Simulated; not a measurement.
**ThSb: LDA, GGA and meta-GGA on one cell**

How much do pressure and electronic structure of ThSb hang on the functional? The cell is held and solved under LDA, PBEsol, r²SCAN. Some runs scale the volume too.

Program: an electronic-structure code. Level of theory: DFT, scalar-relativistic, functionals as named in each step. These are calculated values, not measurements.

### Step 1. The system as given

The structure is cubic, space group Fm-3m (No. 225). The conventional cell has a = 6.318 Å, b = 6.318 Å, c = 6.318 Å, α = 90.00°, β = 90.00°, γ = 90.00°. Th (site symmetry m-3m) has 6 Sb at 3.16 Å as nearest neighbours. Sb (site symmetry m-3m) has 6 Th at 3.16 Å as nearest neighbours.

As a file:

```cif
data_structure
_symmetry_space_group_name_H-M 'P 1'
_symmetry_Int_Tables_number 1
_cell_length_a 4.4675
_cell_length_b 4.4675
_cell_length_c 4.4675
_cell_angle_alpha 60.000
_cell_angle_beta 60.000
_cell_angle_gamma 60.000
_cell_volume 63.05
loop_
_atom_site_label
_atom_site_type_symbol
_atom_site_fract_x
_atom_site_fract_y
_atom_site_fract_z
_atom_site_occupancy
Th1 Th 0.00000 0.00000 0.00000 1
Sb1 Sb 0.50000 0.50000 0.50000 1
```

Atoms are numbered in the order of the input: Th1, Sb2.

### Step 2. LDA, LAPW

input.yaml reads:

```yaml
crystal:
  lattice:
    - [0.0, 3.159, 3.159]
    - [3.159, 0.0, 3.159]
    - [3.159, 3.159, 0.0]
  atoms:
    - { symbol: Th, position: [0.0, 0.0, 0.0] }
    - { symbol: Sb, position: [0.5, 0.5, 0.5] }
kpoints:
  mp_grid: { grid: [9, 9, 9] }
  band_path:
    path:
      - [0.0, 0.0, 0.0]
      - [0.5, 0.0, 0.5]
      - [0.625, 0.25, 0.625]
      - [0.375, 0.375, 0.75]
      - [0.0, 0.0, 0.0]
      - [0.5, 0.5, 0.5]
      - [0.5, 0.25, 0.75]
      - [0.5, 0.0, 0.5]
    npoints: 5
scf:
  occupations: { method: fermi_dirac, width: 0.05 }
hamiltonian:
  xc: lda
  pseudopotentials: { kind: all_electron, lapw: { basis_error: 0.0005 } }
output:
  forces: true
  stress: true
  eigenvalues: true
```

The log of the run (excerpt; [...] marks lines left out):

```text
LAPW: plane waves up to 7.122 Å⁻¹, error target 5.0e-4 eV per atom; small_component_spin mean_spin; Sb in spheres of 1.601 Å, 23 of its electrons in bands, Dirac shells []; Th in spheres of 1.558 Å, 30 of its electrons in bands, Dirac shells []
[...]
Pseudopotentials: kind: all_electron
Pseudopotential: Th, LAPW, valence charge 30, Koelling and Harmon's equation, gaussian nucleus
Pseudopotential: Sb, LAPW, valence charge 23, Koelling and Harmon's equation, gaussian nucleus
Functional definition: SPW92
[...]
Crystal: 2 atoms, lattice volume = 63.049 Å³
Basis set: ecut = 193.27736894840282 eV, 387 PW (Γ), exchange–correlation at level 2
Bands: 32, of which v1, the nominal top of the filled ones, is band 27 counted from 1 (26 counted from 0)
Symmetry: 48 space group operations
Space group: Fm-3m (ITA 225), of the structure as read, at distance tolerance 4.0e-5 Å
k-points: 35 of 729
[...]
SCF iter   1: F=—  HF=-895163.342240 eV  |F-HF|=—  |Δ(HF+E_count)|=         —  Δρ=1.49e-2  dr2=2.78e-1  ethr=5.24e-4  ⟨swp⟩=2.8  Hψ=7349  notcnv=0
[...]
the basis was enlarged: its passes take 47.3 KiB over the memory plan, 1 of 1 planned eigensolver slots
[...]
SCF iter   9: F=-895163.252701 eV  HF=-895163.252701 eV  |F-HF|=1.86e-8  |Δ(HF+E_count)|=   6.29e-9  Δρ=8.74e-6  dr2=2.36e-8  ethr=3.25e-10  ⟨swp⟩=2.0  Hψ=3469  notcnv=0
[...]
NSCF: frozen V_eff on 36 k-points
SCF converged after 9 iterations
Free energy (F): -895163.252701 eV
[...]
E sigma→0 (E₀):  -895163.247279 eV
Entropy (-TS):   -0.010844 eV (-5.422 meV/atom)
Fermi energy:    16.731370 eV
[...]
--- Forces (eV/Å), atoms counted from 1 ---
  atom   1  Th     0.00000000    -0.00000000     0.00000000
  atom   2  Sb     0.00000000    -0.00000000     0.00000000
[...]
--- Stress (GPa, compression-positive) ---
       -2.393975      -0.000000       0.000000
       -0.000000      -2.393975       0.000000
        0.000000       0.000000      -2.393975
  P = ⅓ Tr σ = -2.3940 GPa (-23.940 kbar)
--- Band table (eV; the first three rows and the last of 35) ---
[...]
```

It took 18 s on 1 thread, shared host.

Read from it: pressure -2.39 GPa; no gap.

### Step 3. LDA, PAW

input.yaml: that of step 2 with these lines changed.

```diff
@@ -25,3 +25,3 @@
   xc: lda
-  pseudopotentials: { kind: all_electron, lapw: { basis_error: 0.0005 } }
+  pseudopotentials: { kind: paw }
 output:
@@ -30 +30,2 @@
   eigenvalues: true
+  efg: { contact_densities: true }
```

The log of the run (excerpt; [...] marks lines left out):

```text
Sb, Th: output.efg is read without spin–orbit coupling, which moves field gradients at and beside such atoms by some per cent and up to a factor of two; PAW files take it under magnetization.noncollinear and magnetization.spin_orbit
[...]
Pseudopotentials: kind: paw
Pseudopotential: Th, paw, valence charge 12, recommended cutoff 420 eV (normal)
Pseudopotential: Sb, paw, valence charge 15, recommended cutoff 420 eV (normal)
Functional definition: SPW92
[...]
Crystal: 2 atoms, lattice volume = 63.049 Å³
Basis set: ecut = 420 eV, 1243 PW (Γ)
Bands: 18, of which v1, the nominal top of the filled ones, is band 14 counted from 1 (13 counted from 0)
Symmetry: 48 space group operations
Space group: Fm-3m (ITA 225), of the structure as read, at distance tolerance 4.0e-5 Å
k-points: 35 of 729
[...]
  atom   1  Th     0.00000000    -0.00000000    -0.00000000
  atom   2  Sb     0.00000000    -0.00000000     0.00000000
[...]
--- Stress (GPa, compression-positive) ---
       -2.446443       0.000000       0.000000
        0.000000      -2.446443       0.000000
        0.000000      -0.000000      -2.446443
  P = ⅓ Tr σ = -2.4464 GPa (-24.464 kbar)
--- PAW observables at the nuclei: V_zz in 10²¹ V/m², potentials from the cell's mean, atoms counted from 1 ---
  atom   1  Th V_zz =    -0.000000   η = 0.0000   by run symmetry: forbidden
            electrostatic potential = -20417.888841 V   contact ρ = 30952351.609257 e/Å³
  atom   2  Sb V_zz =    +0.000000   η = 0.0000   by run symmetry: forbidden
            electrostatic potential = -8414.693511 V   contact ρ = 1344711.705309 e/Å³
--- Band table (eV; the first three rows and the last of 35) ---
  k-point 0: bands = ["-27.5758", "-15.7866", "-15.7866", "-15.7389", "-15.7389", "-15.7389", "-5.2772", "-5.2772", "-5.2772", "2.2122", "11.5392", "11.5392", "11.5392", "12.7188", "12.7188", "12.7188", "13.6222", "13.6644"]
[...]
```

It took 7.3 s on 1 thread, shared host.

Result: pressure -2.45 GPa; no gap.

### Step 4. PBEsol, LAPW

input.yaml: that of step 3 with these lines changed.

```diff
@@ -24,4 +24,4 @@
 hamiltonian:
-  xc: lda
-  pseudopotentials: { kind: paw }
+  xc: pbesol
+  pseudopotentials: { kind: all_electron, lapw: { basis_error: 0.0005 } }
 output:
@@ -30,2 +30 @@
   eigenvalues: true
-  efg: { contact_densities: true }
```

The log of the run (excerpt; [...] marks lines left out):

```text
LAPW: plane waves up to 7.124 Å⁻¹, error target 5.0e-4 eV per atom; small_component_spin mean_spin; Sb in spheres of 1.600 Å, 23 of its electrons in bands, Dirac shells []; Th in spheres of 1.559 Å, 30 of its electrons in bands, Dirac shells []
[...]
Pseudopotentials: kind: all_electron
Pseudopotential: Th, LAPW, valence charge 30, Koelling and Harmon's equation, gaussian nucleus
Pseudopotential: Sb, LAPW, valence charge 23, Koelling and Harmon's equation, gaussian nucleus
Functional definition: PBEsol
[...]
Crystal: 2 atoms, lattice volume = 63.049 Å³
Basis set: ecut = 193.36951374006196 eV, 387 PW (Γ), exchange–correlation at level 2
Bands: 32, of which v1, the nominal top of the filled ones, is band 27 counted from 1 (26 counted from 0)
Symmetry: 48 space group operations
Space group: Fm-3m (ITA 225), of the structure as read, at distance tolerance 4.0e-5 Å
k-points: 35 of 729
[...]
the basis was enlarged: its passes take 108.1 KiB over the memory plan, 1 of 1 planned eigensolver slots
[...]
SCF iter   9: F=-895418.908979 eV  HF=-895418.908979 eV  |F-HF|=2.43e-8  |Δ(HF+E_count)|=   1.46e-8  Δρ=8.80e-6  dr2=3.01e-8  ethr=6.95e-10  ⟨swp⟩=2.0  Hψ=3469  notcnv=0
[...]
NSCF: frozen V_eff on 36 k-points
SCF converged after 9 iterations
Free energy (F): -895418.908979 eV
[...]
E sigma→0 (E₀):  -895418.903596 eV
Entropy (-TS):   -0.010766 eV (-5.383 meV/atom)
Fermi energy:    16.855921 eV
[...]
--- Forces (eV/Å), atoms counted from 1 ---
  atom   1  Th     0.00000000     0.00000000    -0.00000000
  atom   2  Sb     0.00000000    -0.00000000     0.00000000
[...]
--- Stress (GPa, compression-positive) ---
       -0.894510       0.000000       0.000000
        0.000000      -0.894510       0.000000
        0.000000       0.000000      -0.894510
  P = ⅓ Tr σ = -0.8945 GPa (-8.945 kbar)
--- Band table (eV; the first three rows and the last of 35) ---
[...]
```

Run time: 20 s. Hardware: 1 thread, shared host.

Read from it: pressure -0.89 GPa; no gap.

### Step 5. PBEsol, PAW

input.yaml: that of step 4 with these lines changed.

```diff
@@ -25,3 +25,3 @@
   xc: pbesol
-  pseudopotentials: { kind: all_electron, lapw: { basis_error: 0.0005 } }
+  pseudopotentials: { kind: paw }
 output:
@@ -30 +30,2 @@
   eigenvalues: true
+  efg: { contact_densities: true }
```

The log of the run (excerpt; [...] marks lines left out):

```text
Sb, Th: output.efg is read without spin–orbit coupling, which moves field gradients at and beside such atoms by some per cent and up to a factor of two; PAW files take it under magnetization.noncollinear and magnetization.spin_orbit
[...]
Pseudopotentials: kind: paw
Pseudopotential: Th, paw, valence charge 12, recommended cutoff 420 eV (normal)
Pseudopotential: Sb, paw, valence charge 15, recommended cutoff 420 eV (normal)
Functional definition: PBEsol
[...]
Crystal: 2 atoms, lattice volume = 63.049 Å³
Basis set: ecut = 420 eV, 1243 PW (Γ), exchange–correlation on 60×60×60 points (8 copies of the dense FFT grid, shifted against one another)
Bands: 18, of which v1, the nominal top of the filled ones, is band 14 counted from 1 (13 counted from 0)
Symmetry: 48 space group operations
Space group: Fm-3m (ITA 225), of the structure as read, at distance tolerance 4.0e-5 Å
k-points: 35 of 729
[...]
  atom   1  Th    -0.00000000    -0.00000000    -0.00000000
  atom   2  Sb     0.00000000    -0.00000000     0.00000000
[...]
--- Stress (GPa, compression-positive) ---
       -0.941667       0.000000       0.000000
        0.000000      -0.941667      -0.000000
        0.000000      -0.000000      -0.941667
  P = ⅓ Tr σ = -0.9417 GPa (-9.417 kbar)
--- PAW observables at the nuclei: V_zz in 10²¹ V/m², potentials from the cell's mean, atoms counted from 1 ---
  atom   1  Th V_zz =    -0.000000   η = 0.0000   by run symmetry: forbidden
            electrostatic potential = -20417.634274 V   contact ρ = 31035236.146043 e/Å³
  atom   2  Sb V_zz =    -0.000000   η = 0.0000   by run symmetry: forbidden
            electrostatic potential = -8414.706705 V   contact ρ = 1348123.833306 e/Å³
--- Band table (eV; the first three rows and the last of 35) ---
  k-point 0: bands = ["-27.3412", "-15.6905", "-15.6905", "-15.6436", "-15.6436", "-15.6436", "-5.1157", "-5.1157", "-5.1157", "2.3858", "11.6849", "11.6849", "11.6849", "12.8367", "12.8367", "12.8367", "13.7709", "13.7741"]
[...]
```

It took 7.2 s on 1 thread, shared host.

Read from it: pressure -0.94 GPa; no gap.

### Step 6. PBEsol, LAPW, volume × 0.96

input.yaml reads:

```yaml
crystal:
  lattice:
    - [0.0, 3.1163055771, 3.1163055771]
    - [3.1163055771, 0.0, 3.1163055771]
    - [3.1163055771, 3.1163055771, 0.0]
  atoms:
    - { symbol: Th, position: [0.0, 0.0, 0.0] }
    - { symbol: Sb, position: [0.5, 0.5, 0.5] }
kpoints:
  mp_grid: { grid: [9, 9, 9] }
scf:
  occupations: { method: fermi_dirac, width: 0.05 }
hamiltonian:
  xc: pbesol
  pseudopotentials: { kind: all_electron, lapw: { basis_error: 0.0005 } }
output:
  forces: true
  stress: true
  eigenvalues: true
```

The log of the run (excerpt; [...] marks lines left out):

```text
LAPW: plane waves up to 7.255 Å⁻¹, error target 5.0e-4 eV per atom; small_component_spin mean_spin; Sb in spheres of 1.579 Å, 23 of its electrons in bands, Dirac shells []; Th in spheres of 1.538 Å, 30 of its electrons in bands, Dirac shells []
[...]
Pseudopotentials: kind: all_electron
Pseudopotential: Th, LAPW, valence charge 30, Koelling and Harmon's equation, gaussian nucleus
Pseudopotential: Sb, LAPW, valence charge 23, Koelling and Harmon's equation, gaussian nucleus
Functional definition: PBEsol
[...]
Crystal: 2 atoms, lattice volume = 60.527 Å³
Basis set: ecut = 200.5157132009485 eV, 387 PW (Γ), exchange–correlation at level 2
Bands: 32, of which v1, the nominal top of the filled ones, is band 27 counted from 1 (26 counted from 0)
Symmetry: 48 space group operations
Space group: Fm-3m (ITA 225), of the structure as read, at distance tolerance 3.9e-5 Å
k-points: 35 of 729
[...]
SCF iter   1: F=—  HF=-895418.951871 eV  |F-HF|=—  |Δ(HF+E_count)|=         —  Δρ=1.36e-2  dr2=2.00e-1  ethr=3.77e-4  ⟨swp⟩=2.9  Hψ=7435  notcnv=0
[...]
the basis was enlarged: its passes take 108.8 KiB over the memory plan, 1 of 1 planned eigensolver slots
[...]
SCF iter   9: F=-895418.894925 eV  HF=-895418.894925 eV  |F-HF|=1.66e-8  |Δ(HF+E_count)|=   8.22e-8  Δρ=8.62e-6  dr2=2.89e-8  ethr=6.61e-10  ⟨swp⟩=2.6  Hψ=3492  notcnv=0
[...]
SCF converged after 9 iterations
Free energy (F): -895418.894925 eV
[...]
E sigma→0 (E₀):  -895418.889701 eV
Entropy (-TS):   -0.010449 eV (-5.224 meV/atom)
Fermi energy:    17.627512 eV
[...]
--- Forces (eV/Å), atoms counted from 1 ---
  atom   1  Th     0.00000000    -0.00000000     0.00000000
  atom   2  Sb    -0.00000000     0.00000000     0.00000000
[...]
--- Stress (GPa, compression-positive) ---
        2.818399       0.000000      -0.000000
        0.000000       2.818399       0.000000
       -0.000000       0.000000       2.818399
  P = ⅓ Tr σ = 2.8184 GPa (28.184 kbar)
--- Band table (eV; the first three rows and the last of 35) ---
[...]
```

Wall time 15 s (1 thread, shared host).

Result: pressure 2.82 GPa; no gap.

[end of part 1 of 2]
